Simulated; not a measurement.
**CrAs2: from a guess to a relaxed structure**

The task: take a trial cell of CrAs2 to zero force and stress.

Method: DFT PBE, scalar-relativistic, plane waves, PAW.

## Step 1: The starting structure

It takes space group P4/mmm (No. 123, tetragonal). The conventional cell has a = 5.161 Å, b = 5.161 Å, c = 14.000 Å, α = 90.00°, β = 90.00°, γ = 90.00°. Cr (site symmetry 4/mmm) has 4 As at 2.58 Å as nearest neighbours. As (site symmetry mmm) has 2 Cr at 2.58 Å as nearest neighbours.

Structure file:

```cif
data_structure
_symmetry_space_group_name_H-M 'P4/mmm'
_symmetry_Int_Tables_number 123
_cell_length_a 5.1607
_cell_length_b 5.1607
_cell_length_c 14.0000
_cell_angle_alpha 90.000
_cell_angle_beta 90.000
_cell_angle_gamma 90.000
_cell_volume 372.86
loop_
_atom_site_label
_atom_site_type_symbol
_atom_site_symmetry_multiplicity
_atom_site_Wyckoff_symbol
_atom_site_fract_x
_atom_site_fract_y
_atom_site_fract_z
_atom_site_occupancy
Cr1 Cr 1 b 0.00000 0.00000 0.50000 1
As1 As 2 e 0.00000 0.50000 0.50000 1
```

A structure generator made this guess: species swapped into a sheet modelled on a layer of CuS2, with Cr on the Cu sites and As on the S sites. The dimensions are guesses.

Only a and b are periodic; c spans vacuum, so the box's volume, pressure and space group aren't properties of the sheet.

## Step 2: Probe: one point on a coarse mesh

Input file input.yaml:

```yaml
crystal:
  lattice:
    - [5.16069235, 0.0, 0.0]
    - [0.0, 5.16069235, 0.0]
    - [0.0, 0.0, 14.0]
  atoms:
    - { symbol: Cr, position: [0.0, 0.0, 0.5], spin: 3.0 }
    - { symbol: As, position: [0.0, 0.5, 0.5] }
    - { symbol: As, position: [0.5, 0.0, 0.5] }
  periodic: [true, true, false]
basis:
  ecutwfc: 420
kpoints:
  mp_grid: { grid: [4, 4, 1] }
hamiltonian:
  xc: pbe
scf:
  occupations: { method: gaussian, width: 0.1 }
  lower_state_search: "off"
output:
  forces: true
  stress: true
  eigenvalues: true
  populations: true
magnetization:
  spin_polarized: true
```

Launch:

```
> dft run input.yaml --threads 1 --pin off --max-ram 2048MiB --backend cpu --events-out ev --progress --plain --runs-dir out
```

The program printed, shortened:

```text
[...]
SCF converged after 16 iterations
an eigenvalue changed by more than its tolerance at an iteration that met the thresholds in force, so the SCF went on 1 time: the last check found none over its tolerance
Magnetization: 1.5116 μB (22.7558 up, 21.2442 down)
Absolute magnetization: 4.9867 μB (∫|ρ↑−ρ↓|, with the PAW one-centre terms)
Spin contamination: 1.2018 ħ² per cell (⟨S²⟩ above its minimum at these occupations)
Per-site moments (μB) at R_I (Å): [(2.8959334905802683, 1.0643927971875), (-0.435142415271161, 1.0643927971875), (-0.43514241527116054, 1.0643927971875)]
Free energy (F): -13086.745099 eV
[...]
E sigma→0 (E₀):  -13086.737129 eV
Entropy (-TS):   -0.015939 eV (-5.313 meV/atom)
Fermi energy:    -5.138963 eV
[...]
--- Forces (eV/Å), atoms counted from 1 ---
  atom   1  Cr     0.00000000     0.00000000     0.00000000
  atom   2  As    -0.00000000     0.00000000     0.00000000
  atom   3  As     0.00000000     0.00000000     0.00000000
[...]
--- 2D stress c σ (N/m, compression-positive) ---
       -4.947043       0.000000       0.000000
        0.000000      -4.947043       0.000000
        0.000000       0.000000       0.000000
  P = ½ c Tr σ = -4.9470 N/m
--- Band table (eV; the first three rows and the last of 12) ---
[...]
--- Löwdin populations: 3 sites ---
  site symbol       q [e]    m [muB]
     0     Cr     13.3803     3.3501
     1     As     15.2508    -0.9397
     2     As     15.2508    -0.9397
  spilling = 0.002682 (of n_electrons = 44.000000)
```

Run time: 8.5 s. Hardware: 1 thread of AMD EPYC 9R45 (Zen 5), shared host; peak memory 0.9 GiB.

Site by site:

```tsv
atom	moment in the atom's sphere (μB)	Löwdin electrons
Cr1	2.90	13.38
As2	-0.44	15.25
As3	-0.44	15.25
```

The probe gives largest force 0.00 eV/Å, gap on this mesh none (metal). A guess like this is first relaxed loosely on the coarse mesh.

## Step 3: A loose first relaxation

input.yaml: that of step 2 with these lines changed.

```diff
@@ -26 +26,6 @@
   spin_polarized: true
+relax:
+  adjacent_minimum: "off"
+  f_tol: 0.04
+  max_steps: 70
+  cell: { stress_2d_tol: 0.16 }
```

Launch:

```
> dft run input.yaml --threads 1 --pin off --max-ram 2048MiB --backend cpu --events-out ev --progress --plain --runs-dir out
```

The program printed:

```text
Warning: crystal.periodic: the lattice vector that does not repeat stood 0.000° off the slab's normal, 14.000 Å along it as the deck builds it. The run solves the slab on a vector along the normal, 23.800 Å long, with every atom where it was (on the deck's vector they left 14.00 Å outside them, and the widest stretch free of ions among them is 0.00 Å). A fractional position that the run reports is one of the run's cell, which starts as this one, and not of the deck's: it goes into a deck with that cell's vectors. The slab on that cell runs as it stands in a deck that lists each atom with its symbol and moment, types crystal.periodic and leaves out crystal.checkpoint, crystal.saddle_side, crystal.structure_sha256, crystal.space_group, crystal.setting, crystal.reduce_to_primitive, crystal.supercell, crystal.defects and each atom's wyckoff. Where those keys changed the vectors of the plane, lay the indices of each lattice_plane and lattice_line anew on these rows. Along the normal they count this vector already. An outside_sphere can name other atoms there (type this run's as sites). In the order of the run's atom list the slab is: crystal.lattice: [[5.16069235, 0.0, 0.0], [0.0, 5.16069235, 0.0], [0.0, 0.0, 23.8]]; position: [0.0, 0.0, 0.2941176470588235]; position: [0.0, 0.5, 0.2941176470588235]; position: [0.5, 0.0, 0.2941176470588235];
Warning: RAYON_NUM_THREADS=1 ignored (pool sized by the plan → 1); use --threads N
crystal.periodic: the lattice vector that does not repeat stood 0.000° off the slab's normal, 14.000 Å along it as the deck builds it. The run solves the slab on a vector along the normal, 23.800 Å long, with every atom where it was (on the deck's vector they left 14.00 Å outside them, and the widest stretch free of ions among them is 0.00 Å). A fractional position that the run reports is one of the run's cell, which starts as this one, and not of the deck's: it goes into a deck with that cell's vectors. The slab on that cell runs as it stands in a deck that lists each atom with its symbol and moment, types crystal.periodic and leaves out crystal.checkpoint, crystal.saddle_side, crystal.structure_sha256, crystal.space_group, crystal.setting, crystal.reduce_to_primitive, crystal.supercell, crystal.defects and each atom's wyckoff. Where those keys changed the vectors of the plane, lay the indices of each lattice_plane and lattice_line anew on these rows. Along the normal they count this vector already. An outside_sphere can name other atoms there (type this run's as sites). In the order of the run's atom list the slab is: crystal.lattice: [[5.16069235, 0.0, 0.0], [0.0, 5.16069235, 0.0], [0.0, 0.0, 23.8]]; position: [0.0, 0.0, 0.2941176470588235]; position: [0.0, 0.5, 0.2941176470588235]; position: [0.5, 0.0, 0.2941176470588235];
Engine: dft, x86_64-unknown-linux-gnu
Pseudopotentials: kind: paw
Pseudopotential: Cr, paw, valence charge 14, recommended cutoff 420 eV (normal), Cr.paw
Pseudopotential: As, paw, valence charge 15, recommended cutoff 420 eV (normal), As.paw
Functional definition: PBE
  parameter kappa = 0.804
  parameter beta = 0.06672455060314922
  exchange = pbe_x(kappa = kappa, mu = beta*pi^2/3)
  correlation = pbe_c(beta = beta)
Crystal: 3 atoms, lattice volume = 633.859 Å³
Basis set: ecut = 420 eV, 12471 PW (Γ), exchange–correlation on 72×72×320 points (8 copies of the dense FFT grid, shifted against one another)
Bands: 29, of which v1, the nominal top of the filled ones, is band 22 counted from 1 (21 counted from 0)
Symmetry: 16 space group operations
Space group: P4/mmm (ITA 123), of the structure as read, at distance tolerance 8.6e-5 Å
Magnetic group: BNS 123.339 (UNI 999), of the structure as read, at distance tolerance 8.6e-5 Å
k-points: 6 of 16
Non-local potential: Cr, projectors of the file, l = 0: 3, l = 1: 2, l = 2: 3, l = 3: 1
Non-local potential: As, projectors of the file, l = 0: 2, l = 1: 2, l = 2: 3, l = 3: 1
PAW form: soft (Blöchl's): semilocal exchange-correlation on the pseudo side does not see the compensation charge
PAW one-centre angular grid: Cr, 590 points (default); XC on 64 Gauss nodes
PAW one-centre angular grid: As, 590 points (default); XC on 64 Gauss nodes
Initial density: superposition of atomic densities (neutral atoms: chi_scale 0, normalization atom)
Starting moments: Σ|m| = 3 μB on 1 of 3 sites
Initial wavefunctions: pseudopotential atomic-orbital guess
Functional: x = pbe(κ = 0.804, μ = 0.2195149727645171), c = pbe(β = 0.06672455060314922)
SCF iter   1: F=—  HF=-13089.369501 eV  |F-HF|=—  |Δ(HF+E_count)|=         —  Δρ=5.44e-2 (↑5.44e-2 ↓1.88e-2)  dr2=5.08e1  dr2_m=2.13e0  M=1.168 μB ∫|m|=1.551 μB  β_m=0.30  ethr=3.10e-3  ⟨swp⟩=9.4  Hψ=1833  notcnv=0
preconditioner: auto → LDOS  [metal: Δε(μ)=0.082 eV  Ē_g=6.678 eV  σ=0.100 eV  W_gap=0.43  n_scr=60 (ndim 8)  ℏωp=5.9 eV  f_vac=0.795  D(μ)=6.37/eV (n_scr^D=30)]
spin=Collinear: LDOS preconditioning applied to the charge; magnetization (m = ρ↑ − ρ↓) channel mixes plain (no charge-response kernel on spin).
SCF iter   2: F=—  HF=-13087.241654 eV  |F-HF|=—  |Δ(HF+E_count)|=    2.13e0  Δρ=2.56e-2 (↑2.56e-2 ↓1.39e-2)  dr2=1.45e1  dr2_m=3.64e-1  M=1.481 μB ∫|m|=2.777 μB  β_m=0.30  ethr=3.10e-3  ⟨swp⟩=3.4  Hψ=823  notcnv=0  defer=17
SCF iter   3: F=—  HF=-13086.494750 eV  |F-HF|=—  |Δ(HF+E_count)|=   7.47e-1  Δρ=1.00e-2 (↑3.99e-3 ↓1.00e-2)  dr2=1.36e0  dr2_m=1.11e-1  M=2.082 μB ∫|m|=3.652 μB  β_m=0.30  ethr=3.10e-3  ⟨swp⟩=2.9  Hψ=512  notcnv=0  defer=15
SCF iter   4: F=—  HF=-13086.539319 eV  |F-HF|=—  |Δ(HF+E_count)|=   4.46e-2  Δρ=8.04e-3 (↑5.33e-3 ↓8.04e-3)  dr2=1.19e0  dr2_m=9.32e-2  M=1.880 μB ∫|m|=3.818 μB  β_m=0.30  ethr=3.09e-3  ⟨swp⟩=2.6  Hψ=460  notcnv=0  defer=14
SCF iter   5: F=—  HF=-13086.570074 eV  |F-HF|=—  |Δ(HF+E_count)|=   3.08e-2  Δρ=5.34e-3 (↑5.26e-3 ↓5.34e-3)  dr2=6.25e-2  dr2_m=1.30e-1  M=2.096 μB ∫|m|=4.038 μB  β_m=0.30  ethr=2.71e-3  ⟨swp⟩=2.1  Hψ=511  notcnv=0  defer=16
Mixer restart at iter 5: flushing history
spin-set hold released at iteration 5 (the charge has settled, or the pull on large starting moments outlasts its swing): the magnetisation degrees of freedom join the quasi-Newton model from the next iteration; the mixer history was flushed
SCF iter   6: F=—  HF=-13086.624573 eV  |F-HF|=—  |Δ(HF+E_count)|=   5.45e-2  Δρ=3.99e-3 (↑3.91e-3 ↓3.99e-3)  dr2=2.45e-2  dr2_m=7.54e-2  M=2.016 μB ∫|m|=4.144 μB  β_m=0.65  ethr=1.42e-4  ⟨swp⟩=2.2  Hψ=543  notcnv=0  defer=19
SCF iter   7: F=—  HF=-13086.730183 eV  |F-HF|=—  |Δ(HF+E_count)|=   1.06e-1  Δρ=2.17e-3 (↑2.17e-3 ↓7.18e-4)  dr2=2.41e-2  dr2_m=1.09e-2  M=1.795 μB ∫|m|=4.551 μB  β_m=0.69  ethr=5.57e-5  ⟨swp⟩=2.7  Hψ=673  notcnv=0  defer=19
SCF iter   8: F=—  HF=-13086.735903 eV  |F-HF|=—  |Δ(HF+E_count)|=   5.72e-3  Δρ=1.11e-3 (↑1.11e-3 ↓5.51e-4)  dr2=6.49e-3  dr2_m=3.42e-3  M=1.726 μB ∫|m|=4.657 μB  β_m=0.85  ethr=5.47e-5  ⟨swp⟩=2.0  Hψ=451  notcnv=0  defer=19
SCF iter   9: F=—  HF=-13086.741148 eV  |F-HF|=—  |Δ(HF+E_count)|=   5.25e-3  Δρ=5.58e-4 (↑5.58e-4 ↓3.14e-4)  dr2=1.25e-3  dr2_m=9.49e-4  M=1.637 μB ∫|m|=4.808 μB  β_m=0.92  ethr=1.48e-5  ⟨swp⟩=2.5  Hψ=464  notcnv=0  defer=19
SCF iter  10: F=—  HF=-13086.744103 eV  |F-HF|=—  |Δ(HF+E_count)|=   2.95e-3  Δρ=2.61e-4 (↑2.61e-4 ↓1.45e-4)  dr2=2.94e-4  dr2_m=1.84e-4  M=1.549 μB ∫|m|=4.940 μB  β_m=0.96  ethr=2.83e-6  ⟨swp⟩=3.0  Hψ=701  notcnv=0  defer=19
SCF iter  11: F=—  HF=-13086.744942 eV  |F-HF|=—  |Δ(HF+E_count)|=   8.40e-4  Δρ=1.07e-4 (↑1.07e-4 ↓6.82e-5)  dr2=8.34e-5  dr2_m=3.18e-5  M=1.523 μB ∫|m|=4.982 μB  β_m=0.98  ethr=6.68e-7  ⟨swp⟩=2.9  Hψ=670  notcnv=0  defer=19
SCF iter  12: F=—  HF=-13086.745104 eV  |F-HF|=—  |Δ(HF+E_count)|=   1.61e-4  Δρ=6.74e-5 (↑6.74e-5 ↓2.00e-5)  dr2=7.33e-5  dr2_m=5.12e-6  M=1.514 μB ∫|m|=5.000 μB  β_m=0.88  ethr=1.90e-7  ⟨swp⟩=3.0  Hψ=685  notcnv=0  defer=19
SCF iter  13: F=—  HF=-13086.745099 eV  |F-HF|=—  |Δ(HF+E_count)|=   4.46e-6  Δρ=1.23e-5 (↑1.23e-5 ↓1.06e-5)  dr2=5.80e-6  dr2_m=1.46e-7  M=1.512 μB ∫|m|=5.003 μB  β_m=0.86  ethr=1.67e-7  ⟨swp⟩=2.1  Hψ=538  notcnv=0  defer=19
SCF iter  14: F=—  HF=-13086.745098 eV  |F-HF|=—  |Δ(HF+E_count)|=   8.49e-7  Δρ=8.25e-6 (↑8.25e-6 ↓4.92e-6)  dr2=5.67e-7  dr2_m=1.48e-7  M=1.512 μB ∫|m|=5.002 μB  β_m=0.82  ethr=1.32e-8  ⟨swp⟩=2.9  Hψ=620  notcnv=0  defer=20
iter 15 did not close the SCF: its close was put off until two iterations running show no level that it waits for move by more than its bar (scf_convergence_deferred on its scf_iter line)
SCF iter  15: F=-13086.745099 eV  HF=-13086.745099 eV  |F-HF|=6.55e-8  |Δ(HF+E_count)|=   4.85e-7  Δρ=2.27e-6 (↑2.27e-6 ↓1.39e-6)  dr2=3.66e-8  dr2_m=1.52e-8  M=1.512 μB ∫|m|=5.003 μB  β_m=0.90  ethr=2.27e-10  ⟨swp⟩=13.5  Hψ=1996  notcnv=0
iter 16 did not close the SCF: its close was put off until two iterations running show no level that it waits for move by more than its bar (scf_convergence_deferred on its scf_iter line)
SCF iter  16: F=-13086.745099 eV  HF=-13086.745099 eV  |F-HF|=3.46e-9  |Δ(HF+E_count)|=   9.99e-8  Δρ=6.28e-7 (↑6.28e-7 ↓2.42e-7)  dr2=6.12e-9  dr2_m=6.03e-10  M=1.512 μB ∫|m|=5.003 μB  β_m=0.95  ethr=8.31e-11  ⟨swp⟩=4.2  Hψ=1255  notcnv=0
SCF iter  17: F=-13086.745099 eV  HF=-13086.745099 eV  |F-HF|=2.74e-9  |Δ(HF+E_count)|=   4.44e-9  Δρ=1.59e-7 (↑1.59e-7 ↓1.54e-7)  dr2=3.58e-10  dr2_m=7.77e-11  M=1.512 μB ∫|m|=5.003 μB  ethr=1.39e-11  ⟨swp⟩=2.7  Hψ=1053  notcnv=0
SCF 1 converged in 17 iterations: F = -13086.745099 eV  dr2 = 3.58e-10
relax step   1: F+E_penalty+E_count = -13086.74509880 eV  Δ(F+E_penalty+E_count) = +0.000e0 eV  max|allowed force component| = 2.156e-29 eV/Å  Δτ_max = 0.0000 Å  P = -4.947 N/m  Ω = 633.859 Å³  fix = [c, alpha, beta]  reactions: c +0.000 N/m  (17 SCF iters, dr2 threshold 1.00e-7 eV, accepted)
[... 20 lines left out ...]
relax step   2: F+E_penalty+E_count = -13087.49249874 eV  Δ(F+E_penalty+E_count) = -7.474e-1 eV  max|allowed force component| = 2.261e-29 eV/Å  Δτ_max = 0.0000 Å  P = -4.223 N/m  Ω = 573.564 Å³  energy of the carried Pulay correction = +9.867e-4 eV  fix = [c, alpha, beta]  reactions: c +0.000 N/m  (11 SCF iters, dr2 threshold 3.00e-7 eV, accepted)
[... 19 lines left out ...]
relax step   3: F+E_penalty+E_count = -13087.96089752 eV  Δ(F+E_penalty+E_count) = -4.684e-1 eV  max|allowed force component| = 1.578e-29 eV/Å  Δτ_max = 0.0000 Å  P = -1.641 N/m  Ω = 516.282 Å³  energy of the carried Pulay correction = +2.020e-3 eV  fix = [c, alpha, beta]  reactions: c +0.000 N/m  (10 SCF iters, dr2 threshold 3.00e-7 eV, accepted)
[... 14 lines left out ...]
relax step   4: F+E_penalty+E_count = -13088.00395056 eV  Δ(F+E_penalty+E_count) = -4.305e-2 eV  max|allowed force component| = 1.052e-30 eV/Å  Δτ_max = 0.0000 Å  P = -0.392 N/m  Ω = 500.837 Å³  energy of the carried Pulay correction = +2.317e-3 eV  fix = [c, alpha, beta]  reactions: c +0.000 N/m  (8 SCF iters, dr2 threshold 3.00e-7 eV, accepted)
[... 12 lines left out ...]
relax step   5: F+E_penalty+E_count = -13088.00612291 eV  Δ(F+E_penalty+E_count) = -2.172e-3 eV  max|allowed force component| = 1.315e-30 eV/Å  Δτ_max = 0.0000 Å  P = +0.005 N/m  Ω = 496.765 Å³  energy of the carried Pulay correction = +2.397e-3 eV  fix = [c, alpha, beta]  reactions: c +0.000 N/m  (6 SCF iters, dr2 threshold 3.00e-7 eV, accepted)
[... 13 lines left out ...]
relax step   6: F+E_penalty+E_count = -13088.00359390 eV  Δ(F+E_penalty+E_count) = +2.529e-3 eV  max|allowed force component| = 1.315e-31 eV/Å  Δτ_max = 0.0000 Å  P = +0.006 N/m  Ω = 496.765 Å³  fix = [c, alpha, beta]  reactions: c +0.000 N/m  stress off target by 5.73e-3 N/m on what of the cell is left free  SCF on the basis re-selected at this cell (its energy is not comparable with the rows above)  (7 SCF iters)
basis re-selected at this cell: Δ(F+E_penalty+E_count) = +2.529e-3 eV, ΔP = +0.001 N/m vs the last step (what re-selecting the basis moved, of the pressure what is left beyond the Pulay correction that the steps carried, after the strain that the cell walked since its last selection, with what the two solves' SCF thresholds leave and, on support functions, any second-order correction that the steps lacked; it is no measure of the basis error at this ecutwfc). The dense FFT grid was sized anew with the basis: this SCF ran on 32×32×160 points, the steps before it on 36×36×160, so part of this shift can come from that change (see relax.cell in the input reference). This SCF's stress stands 5.73e-3 N/m from its target on what of the cell is left free (relax.cell.stress_2d_tol is 1.60e-1 N/m) and its largest allowed force component is 1.31e-31 eV/Å (relax.f_tol is 4.00e-2 eV/Å): within both
SCF converged after 7 iterations
Magnetization: 1.8627 μB (22.9314 up, 21.0686 down)
Absolute magnetization: 2.8227 μB (∫|ρ↑−ρ↓|, with the PAW one-centre terms)
Spin contamination: 0.2023 ħ² per cell (⟨S²⟩ above its minimum at these occupations)
Per-site moments (μB) at R_I (Å): [(1.9030461424025436, 0.9422820301167671), (-0.10617363994423948, 0.9422820301167671), (-0.10617363994424003, 0.9422820301167671)]
Free energy (F): -13088.003594 eV
Harris-Foulkes:  -13088.003594 eV  (|F-HF|=4.98e-10)
Internal energy: -13087.994155 eV  (E = F + TS)
E sigma→0 (E₀):  -13087.998874 eV
Entropy (-TS):   -0.009439 eV (-3.146 meV/atom)
Fermi energy:    -5.006662 eV
--- Per-component energies (eV) ---
  E_band       = -1398.346493
  E_kinetic    = 545.636829
  E_local      = -50524.497007  (includes V_loc(G=0)·N_el)
  E_nonlocal   = -1259.775751
  E_hartree    = 24974.845460
  E_xc         = -294.740052
  E_vxc        = -331.887733  (∫ρ·V_xc dr)
  E_paw        = -4866.964221  (= ΣΔE_a)
  E_vpaw       = 222.485507  (= ΣTr[D̂ρ^β])
  E_aug_tail   = 0.000402  (compensation charges beyond the density's cutoff)
  E_ewald      = 18337.500185
  E_smearing   = -0.009439  (= −TS)
  E_closure    = -0.000000  (closes the sum)
  Σ components = -13088.003594   (vs F -13088.003594, Δ=0.00e0)
--- Forces (eV/Å), atoms counted from 1 ---
  atom   1  Cr     0.00000000     0.00000000     0.00000000
  atom   2  As     0.00000000     0.00000000     0.00000000
  atom   3  As    -0.00000000     0.00000000     0.00000000
  max |Σ_I F_I| component: 1.97e-31 eV/Å
--- 2D stress c σ (N/m, compression-positive) ---
        0.005728       0.000000       0.000000
        0.000000       0.005728       0.000000
        0.000000       0.000000       0.000000
  P = ½ c Tr σ = 0.0057 N/m
--- Band table (eV; the first three rows and the last of 12) ---
  k-point 0 ↑: bands = ["-77.4643", "-48.9093", "-48.8239", "-48.8239", "-40.6299", "-40.6234", "-40.5898", "-40.5898", "-40.5569", "-40.5311", "-40.4530", "-40.4476", "-40.4245", "-40.4245", "-16.6914", "-14.3734", "-7.7365", "-7.7365", "-7.1359", "-6.4418", "-6.1347", "-6.1347", "-6.0797", "-4.6269", "-3.9884", "-3.0182", "-3.0182", "-1.1722", "-0.6640"]
[... 3 lines left out ...]
--- Relaxed structure (5 steps of the walk, 5 accepted, 1 SCFs on fresh bases) ---
  F+E_penalty+E_count = -13088.00359390 eV   max|allowed force component| = 1.315e-31 eV/Å   (the final SCF, on the basis selected at the relaxed cell)
  cell:  # Å, volume = 496.7649 Å³
    - [4.568640146020689, 1.504160485483255e-33, 0.0]
    - [1.504160485483255e-33, 4.568640146020689, 0.0]
    - [0.0, 0.0, 23.8]
  atoms:
    - { symbol: Cr, position: [4.664902046474108e-36, -1.5549673488313022e-36, 0.29411764705882354] }
    - { symbol: As, position: [-1.399470613920031e-35, 0.5, 0.29411764705882354] }
    - { symbol: As, position: [0.5, -1.5549673488313166e-36, 0.29411764705882354] }
--- Löwdin populations: 3 sites ---
  site symbol       q [e]    m [muB]
     0     Cr     13.6156     2.3764
     1     As     15.1245    -0.2735
     2     As     15.1245    -0.2735
  spilling = 0.003077 (of n_electrons = 44.000000)
```

Wall time 33 s (1 thread of AMD EPYC 9R45 (Zen 5), shared host); peak memory 0.89 GiB.

Step by step:

```tsv
step	energy from step 1 (eV/cell)	largest force component (eV/Å)	area (Å²)
1	0.0000	0.0000	26.633
2	-0.7474	0.0000	24.099
3	-1.2158	0.0000	21.693
4	-1.2589	0.0000	21.044
5	-1.2610	0.0000	20.872
6	-1.2585	0.0000	20.872
```

Step 1 is the start. The plane-wave basis is chosen anew at step 6, where the geometry repeats and the energy can jump. The program itself set the box along c to 23.8 Å, to cut off the images.

```tsv
	before	after
a (Å)	5.161	4.569
b (Å)	5.161	4.569
γ (°)	90.0	90.0
area (Å²/atom)	8.88	6.96
thickness between outermost nuclei (Å)	0.00	0.00
shortest distance (Å)	2.580	2.284
layer group	p4/mmm (No. 61)	p4/mmm (No. 61)
```

Site by site:

```tsv
atom	moment in the atom's sphere (μB)	Löwdin electrons
Cr1	1.90	13.62
As2	-0.11	15.12
As3	-0.11	15.12
```

[end of part 1 of 2]
